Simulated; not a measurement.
**CH5ClO2Sn: single points with varied inputs**

How do the results and run time of CH5ClO2Sn respond when the settings are drawn wide?

Computed with an electronic-structure code, Gaussian basis. Level: the settings change from run to run.

**1. The geometry**

An earlier PBE0-D4 in a triple-zeta def2 set relaxation fixed the geometry. Sn takes a core potential in def2 sets; no spin-orbit term is included.

SMILES `[CH3][Sn]([OH])([OH])[Cl]`, 10 atoms, charge 0, spin multiplicity 1.

Atoms are counted from 1 here; the program's logs count them from 0.

Bond lengths: C1–Sn2 2.108 Å, C1–H6 1.089 Å, C1–H7 1.088 Å, C1–H8 1.089 Å, Sn2–O3 1.953 Å, Sn2–O4 1.947 Å, Sn2–Cl5 2.334 Å, O3–H9 0.961 Å, O4–H10 0.961 Å. Angles: Sn2–C1–H6 108.8°, Sn2–C1–H7 109.2°, Sn2–C1–H8 108.6°, H6–C1–H7 110.1°, H6–C1–H8 110.0°, H7–C1–H8 110.1°, C1–Sn2–O3 114.7°, C1–Sn2–O4 108.7°, C1–Sn2–Cl5 113.2°, O3–Sn2–O4 107.4°, O3–Sn2–Cl5 103.9°, O4–Sn2–Cl5 108.6°, Sn2–O3–H9 112.2°, Sn2–O4–H10 113.4°.

Coordinates:

```xyz
10
charge 0, multiplicity 1
C    -1.4617   -0.7274   -0.4485
Sn    0.2946    0.2991    0.1024
O     1.3484   -0.5777    1.4940
O     1.4334    0.4768   -1.4669
Cl   -0.1186    2.4277    0.9667
H    -1.8416   -0.2991   -1.3746
H    -2.2010   -0.6233    0.3435
H    -1.2182   -1.7786   -0.5973
H     1.5172    0.0025    2.2414
H     2.3308    0.7489   -1.2579
```

**2. CAM-B3LYP/def2-SVP**

Set apart from the defaults: multiplicity 3, coordinates scaled by 0.92, D3(BJ) with three-body dispersion.

Contents of in.yaml:

```yaml
crystal:
  periodic: [false, false, false]
  atoms:
    - {symbol: C, position_ang: [-1.344726, -0.669182, -0.412582]}
    - {symbol: Sn, position_ang: [0.271020, 0.275210, 0.094215]}
    - {symbol: O, position_ang: [1.240506, -0.531457, 1.374503]}
    - {symbol: O, position_ang: [1.318689, 0.438620, -1.349503]}
    - {symbol: Cl, position_ang: [-0.109090, 2.233444, 0.889350]}
    - {symbol: H, position_ang: [-1.694304, -0.275161, -1.264609]}
    - {symbol: H, position_ang: [-2.024930, -0.573466, 0.316035]}
    - {symbol: H, position_ang: [-1.120784, -1.636333, -0.549488]}
    - {symbol: H, position_ang: [1.395859, 0.002308, 2.062108]}
    - {symbol: H, position_ang: [2.144303, 0.689005, -1.157268]}
basis:
  gaussian: {orbitals: def2-SVP}
magnetization: {spin_polarized: true, initial_magnetization: 2}
hamiltonian: {xc: {name: CAM-B3LYP}, dispersion: d3bjatm}
output: {forces: true}
```

On the command line:

```console
$ dft run in.yaml --threads 4 --pin off --events-out ev --progress --plain --max-ram 10444MiB
```

The program printed:

```text
Functional definition: CAM-B3LYP
  name "CAM-B3LYP"
  cite "Yanai, Tew & Handy, Chem. Phys. Lett. 393, 51 (2004) doi:10.1016/j.cplett.2004.06.011"
  cite "Iikura, Tsuneda, Yanai & Hirao, J. Chem. Phys. 115, 3540 (2001) doi:10.1063/1.1383587"
  cite "Becke, Phys. Rev. A 38, 3098 (1988) doi:10.1103/PhysRevA.38.3098"
  cite "Lee, Yang & Parr, Phys. Rev. B 37, 785 (1988) doi:10.1103/PhysRevB.37.785"
  cite "Vosko, Wilk & Nusair, Can. J. Phys. 58, 1200 (1980) doi:10.1139/p80-159"
  parameter alpha = 0.19
  parameter beta = 0.46
  parameter omega = 0.33/bohr
  parameter ac = 0.81
  # Exact exchange under (alpha + beta erf(omega r))/r, Becke's under what is left of 1/r.
  exchange = (1 - alpha - beta)*b88_x + beta*b88_x_sr(omega) + alpha*exact_x + beta*exact_x_lr(omega)
  correlation = (1 - ac)*vwn5_c + ac*lyp_c
1157 factors; integrals over basis functions are off by at most 1.2e-3 eV
327 factors; integrals over basis functions are off by at most 5.6e-6 eV
mean field evaluation 1: about -23531.5586 eV, gradient 6.2e1 eV
mean field evaluation 2: about -23506.3986 eV, gradient 1.0e2 eV
mean field evaluation 4: about -23547.3842 eV, gradient 6.1e0 eV
mean field evaluation 8: about -23547.6971 eV, gradient 1.3e0 eV
mean field evaluation 16: about -23548.0094 eV, gradient 3.9e-1 eV
mean field evaluation 32: about -23548.0345 eV, gradient 1.2e-2 eV
mean field evaluation 64: about -23548.0346 eV, gradient 3.1e-5 eV
mean field -23548.03458828 eV, -865.3743096884 hartree, gradient 1.1e-6 eV, S^2 2.010668; 6 other end points of the search recorded, 0 dependent functions left out
the calculation of the forces begins
reference -23548.03471255 eV, -865.3743142552 hartree; 34, 32 occupied and 77, 79 virtual orbitals, 1157 factors
Total energy: -23548.24502281 eV, -865.3820430146 hartree
Atom 0 at    -1.344726    -0.669182    -0.412582 Å, force    -1.456178    -0.639094    -0.607181 eV/Å
Atom 1 at     0.271020     0.275210     0.094215 Å, force    -3.069694     1.189483    -0.552618 eV/Å
Atom 2 at     1.240506    -0.531457     1.374503 Å, force     3.862636    -9.079046     0.848769 eV/Å
Atom 3 at     1.318689     0.438620    -1.349503 Å, force    -1.678250    -1.080959    -7.715964 eV/Å
Atom 4 at    -0.109090     2.233444     0.889350 Å, force    -1.660186     5.514954     1.745344 eV/Å
Atom 5 at    -1.694304    -0.275161    -1.264609 Å, force    -1.460655     1.863210    -3.845288 eV/Å
Atom 6 at    -2.024930    -0.573466     0.316035 Å, force    -2.841606     0.481868     3.254146 eV/Å
Atom 7 at    -1.120784    -1.636333    -0.549488 Å, force     1.150089    -4.100093    -0.525664 eV/Å
Atom 8 at     1.395859     0.002308     2.062108 Å, force     1.441822     4.244861     6.205571 eV/Å
Atom 9 at     2.144303     0.689005    -1.157268 Å, force     5.712021     1.604816     1.192884 eV/Å
Dipole moment:    -0.187410    -0.271804    -0.010528 e Å
```

It took 7.5 s on 4 threads of Intel Xeon 6975P-C, shared host.

Largest force 9.903 eV/Å, dipole 1.59 D, ⟨S²⟩ 2.011.

**3. MP2/def2-TZVPD**

Options: finite nuclei, correlated electrons set to all.

Contents of in.yaml:

```yaml
crystal:
  periodic: [false, false, false]
  atoms:
    - {symbol: C, position_ang: [-1.461659, -0.727371, -0.448459]}
    - {symbol: Sn, position_ang: [0.294587, 0.299142, 0.102407]}
    - {symbol: O, position_ang: [1.348376, -0.577670, 1.494025]}
    - {symbol: O, position_ang: [1.433358, 0.476761, -1.466851]}
    - {symbol: Cl, position_ang: [-0.118576, 2.427657, 0.966685]}
    - {symbol: H, position_ang: [-1.841634, -0.299088, -1.374575]}
    - {symbol: H, position_ang: [-2.201011, -0.623333, 0.343517]}
    - {symbol: H, position_ang: [-1.218243, -1.778623, -0.597270]}
    - {symbol: H, position_ang: [1.517239, 0.002508, 2.241422]}
    - {symbol: H, position_ang: [2.330764, 0.748919, -1.257900]}
basis:
  gaussian: {orbitals: def2-TZVPD, nuclear_model: gaussian}
hamiltonian: {xc: {name: HF}}
correlation: {method: mp2, electrons: all}
output: {forces: true}
```

Same command.

The program printed:

```text
Functional definition: HF
  name "HF"
  cite "Fock, Z. Phys. 61, 126 (1930) doi:10.1007/BF01340294"
  parent pbe
  exchange = exact_x
  correlation = 0
1886 factors; integrals over basis functions are off by at most 9.3e-4 eV
mean field evaluation 1: about -23492.6030 eV, gradient 5.6e1 eV
mean field evaluation 2: about -23492.6887 eV, gradient 5.6e1 eV
mean field evaluation 4: about -23498.3228 eV, gradient 3.8e0 eV
mean field evaluation 8: about -23498.3806 eV, gradient 2.9e-1 eV
mean field -23498.38097987 eV, -863.5495732356 hartree, gradient 1.7e-6 eV, S^2 0.000000; 0 other end points of the search recorded, 0 dependent functions left out
reference -23498.38097987 eV, -863.5495732356 hartree; 33, 33 occupied and 231, 231 virtual orbitals, 1886 factors
second order -37.98872254 eV of doubles, -0.00000000 eV of singles
the calculation of the forces begins
mean field evaluation 16: about -23498.2583 eV, gradient 9.4e-1 eV
Total energy: -23536.36970242 eV, -864.9456330394 hartree
Atom 0 at    -1.461659    -0.727371    -0.448459 Å, force     0.311531     0.169405     0.082323 eV/Å
Atom 1 at     0.294587     0.299142     0.102407 Å, force    -0.190263     0.043601     0.026793 eV/Å
Atom 2 at     1.348376    -0.577670     1.494025 Å, force    -0.149309    -0.161740    -0.401626 eV/Å
Atom 3 at     1.433358     0.476761    -1.466851 Å, force    -0.449300    -0.124398     0.041325 eV/Å
Atom 4 at    -0.118576     2.427657     0.966685 Å, force     0.046459    -0.277622    -0.121555 eV/Å
Atom 5 at    -1.841634    -0.299088    -1.374575 Å, force     0.015332    -0.008270     0.023300 eV/Å
Atom 6 at    -2.201011    -0.623333     0.343517 Å, force     0.028601     0.005103    -0.015188 eV/Å
Atom 7 at    -1.218243    -1.778623    -0.597270 Å, force    -0.003234     0.032684     0.007098 eV/Å
Atom 8 at     1.517239     0.002508     2.241422 Å, force     0.054763     0.219629     0.272460 eV/Å
Atom 9 at     2.330764     0.748919    -1.257900 Å, force     0.335421     0.101607     0.085070 eV/Å
Dipole moment:    -0.210968    -0.211549     0.040780 e Å
```

Wall time 11 s (4 threads of Intel Xeon 6975P-C, shared host); peak memory 1.1 GiB.

Largest force 0.468 eV/Å, dipole 1.45 D.

**4. PBE0-DH/def2-SVPD**

Set apart from the defaults: a point charge of 2.00 e beside it, the search for lower states set to off.

Edit in.yaml of step 3 so:

```diff
@@ -14,5 +14,4 @@
 basis:
-  gaussian: {orbitals: def2-TZVPD, nuclear_model: gaussian}
-hamiltonian: {xc: {name: HF}}
-correlation: {method: mp2, electrons: all}
-output: {forces: true}
+  gaussian: {orbitals: def2-SVPD, point_charges: [{charge: 2.00, position_ang: [6.788, -0.966, 0.580]}]}
+hamiltonian: {xc: {name: PBE0-DH}}
+scf: {lower_state_search: off}
```

Launched as before.

The program printed:

```text
Functional definition: PBE0-DH
  name "PBE0-DH"
  cite "Brémond & Adamo, J. Chem. Phys. 135, 024106 (2011) doi:10.1063/1.3604569"
  cite "Perdew, Burke & Ernzerhof, Phys. Rev. Lett. 77, 3865 (1996) doi:10.1103/PhysRevLett.77.3865"
  parameter a = 1/2
  parameter c = 1/8
  exchange = (1 - a)*pbe_x + a*exact_x
  correlation = (1 - c)*pbe_c + c*(mp2_os + mp2_ss)
these checks for a lower state are left out or cut short: stability, starts, cluster_reference, orbital_swaps, neighbouring_geometries, increment
1710 factors; integrals over basis functions are off by at most 1.2e-3 eV
mean field evaluation 1: about -23536.1520 eV, gradient 6.9e1 eV
mean field evaluation 2: about -23536.2937 eV, gradient 6.9e1 eV
mean field evaluation 4: about -23544.9899 eV, gradient 8.0e0 eV
mean field evaluation 8: about -23545.1446 eV, gradient 4.1e-1 eV
mean field evaluation 16: about -23545.1451 eV, gradient 2.1e-4 eV
mean field -23545.14505382 eV, -865.2681212554 hartree, gradient 4.3e-6 eV, S^2 0.000000; 0 other end points of the search recorded, 0 dependent functions left out
12 core orbitals not correlated: weight in the atoms' cores, before any rotation towards them, 1.000 or more for the frozen orbitals, at most 0.000 for the correlated occupied ones
reference -23545.14508215 eV, -865.2681222965 hartree; 21, 21 occupied and 132, 132 virtual orbitals, 1710 factors
second order -27.90392897 eV of doubles, -0.00000000 eV of singles
Total energy: -23548.63307327 eV, -865.3963036060 hartree
Checks for a lower state left out: stability, starts, cluster_reference, orbital_swaps, neighbouring_geometries, increment
```

Run time: 1.5 s. Hardware: 4 threads of Intel Xeon 6975P-C, shared host.

**5. r2SCAN50/def2-SVPD**

Options: high accuracy.

Edit in.yaml of step 4 so:

```diff
@@ -14,4 +14,5 @@
 basis:
-  gaussian: {orbitals: def2-SVPD, point_charges: [{charge: 2.00, position_ang: [6.788, -0.966, 0.580]}]}
-hamiltonian: {xc: {name: PBE0-DH}}
-scf: {lower_state_search: off}
+  gaussian: {orbitals: def2-SVPD}
+hamiltonian: {xc: {name: r2SCAN50}}
+accuracy: high
+output: {forces: true}
```

The command is unchanged.

The program printed:

```text
Functional definition: r2SCAN50
  name "r2SCAN50"
  cite "Bursch, Neugebauer, Ehlert & Grimme, J. Chem. Phys. 156, 134105 (2022) doi:10.1063/5.0086040"
  cite "Furness, Kaplan, Ning, Perdew & Sun, J. Phys. Chem. Lett. 11, 8208 (2020) doi:10.1021/acs.jpclett.0c02405"
  cite "Furness, Kaplan, Ning, Perdew & Sun, J. Phys. Chem. Lett. 11, 9248 (2020) doi:10.1021/acs.jpclett.0c03077"
  parent r2scan
  parameter a = 0.5
  parameter k0 = 0.174
  parameter k1 = 0.065
  parameter a1 = 4.9479
  exchange = (1 - a)*r2scan_x(k0 = k0, k1 = k1, a1 = a1) + a*exact_x
  correlation = r2scan_c
3377 factors; integrals over basis functions are off by at most 3.8e-9 eV
mean field evaluation 1: about -23548.5008 eV, gradient 6.8e1 eV
mean field evaluation 2: about -23544.6417 eV, gradient 8.2e1 eV
mean field evaluation 4: about -23556.9426 eV, gradient 2.2e0 eV
mean field evaluation 8: about -23557.2268 eV, gradient 4.1e-1 eV
mean field evaluation 16: about -23557.2273 eV, gradient 1.2e-4 eV
mean field -23557.22726113 eV, -865.7121341846 hartree, gradient 5.0e-8 eV, S^2 0.000000; 0 other end points of the search recorded, 0 dependent functions left out
the calculation of the forces begins
reference -23557.22726188 eV, -865.7121342120 hartree; 33, 33 occupied and 132, 132 virtual orbitals, 3377 factors
Total energy: -23557.22726188 eV, -865.7121342120 hartree
Atom 0 at    -1.461659    -0.727371    -0.448459 Å, force     0.146202     0.119781     0.081668 eV/Å
Atom 1 at     0.294587     0.299142     0.102407 Å, force    -0.343871    -0.321317    -0.204952 eV/Å
Atom 2 at     1.348376    -0.577670     1.494025 Å, force     0.089215     0.440425     0.457494 eV/Å
Atom 3 at     1.433358     0.476761    -1.466851 Å, force     0.602604     0.194898     0.198334 eV/Å
Atom 4 at    -0.118576     2.427657     0.966685 Å, force    -0.004636     0.119420     0.056685 eV/Å
Atom 5 at    -1.841634    -0.299088    -1.374575 Å, force     0.005217    -0.016333     0.025163 eV/Å
Atom 6 at    -2.201011    -0.623333     0.343517 Å, force     0.002772    -0.020786    -0.034391 eV/Å
Atom 7 at    -1.218243    -1.778623    -0.597270 Å, force    -0.007969     0.031127    -0.000756 eV/Å
Atom 8 at     1.517239     0.002508     2.241422 Å, force    -0.023230    -0.399624    -0.346943 eV/Å
Atom 9 at     2.330764     0.748919    -1.257900 Å, force    -0.466302    -0.147592    -0.232302 eV/Å
Dipole moment:    -0.222338    -0.205455     0.055050 e Å
```

Run time: 10 s. Hardware: 4 threads of Intel Xeon 6975P-C, shared host; peak memory 1.1 GiB.

Largest force 0.664 eV/Å, dipole 1.48 D.

(Part 1 of 2 ends here.)
